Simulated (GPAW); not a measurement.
The system is BiTe.

```xyz
2
Lattice="0.0000 3.2350 3.2350 3.2350 0.0000 3.2350 3.2350 3.2350 0.0000" Properties=species:S:1:pos:R:3 pbc="T T T"
Bi    0.0000    0.0000    0.0000
Te    3.2350    3.2350    3.2350
```

```yaml
Program: GPAW 26.7.0
Task: relaxation of cell and atoms
Functional: rSCAN
Dispersion: D3(BJ)
Potentials_or_basis: GPAW PAW data sets (gpaw-data 1.2.1)
Cutoff: 600 eV
Basis: pw
k_mesh: 5 × 5 × 5
Occupations: fermi-dirac, width 0.05 eV
Spin: no spin polarisation
```

At the start: pressure -1.1 GPa; volume 33.86 Å³/atom.

Task: How do energy, volume and symmetry change on relaxing?

Result: Over 3 steps the energy falls by 2.5 meV/atom and the volume is 33.11 Å³/atom (-2.2 %); space group Fm-3m (No. 225, to 0.05 Å).

Step by step:
| step | energy change (eV) | largest force (eV/Å) | pressure (GPa) | volume (Å³) |
| --- | --- | --- | --- | --- |
| 1 | 0.0000 | 0.0000 | -1.13 | 67.71 |
| 2 | -0.0021 | 0.0000 | -0.87 | 67.36 |
| 3 | -0.0050 | 0.0000 | 0.03 | 66.23 |

Final structure:
```cif
data_structure
_symmetry_space_group_name_H-M 'P 1'
_symmetry_Int_Tables_number 1
_cell_length_a 4.5413
_cell_length_b 4.5413
_cell_length_c 4.5413
_cell_angle_alpha 60.000
_cell_angle_beta 60.000
_cell_angle_gamma 60.000
_cell_volume 66.23
loop_
_atom_site_label
_atom_site_type_symbol
_atom_site_fract_x
_atom_site_fract_y
_atom_site_fract_z
_atom_site_occupancy
Bi1 Bi 0.00000 0.00000 0.00000 1
Te1 Te 0.50000 0.50000 0.50000 1
```

Caveat: the real-space grid changes only in steps as the cell moves; the PAW data sets were made with another functional, which shifts forces and pressure a little; pairwise dispersion overbinds metals, which lowers pressure and volume.

Cost: the rSCAN+D3(BJ) cell relaxation behind this (2 atoms in its input) took 2.4 min (wall time) on one thread of Arm Neoverse V1. The host was shared, so the time is rough.
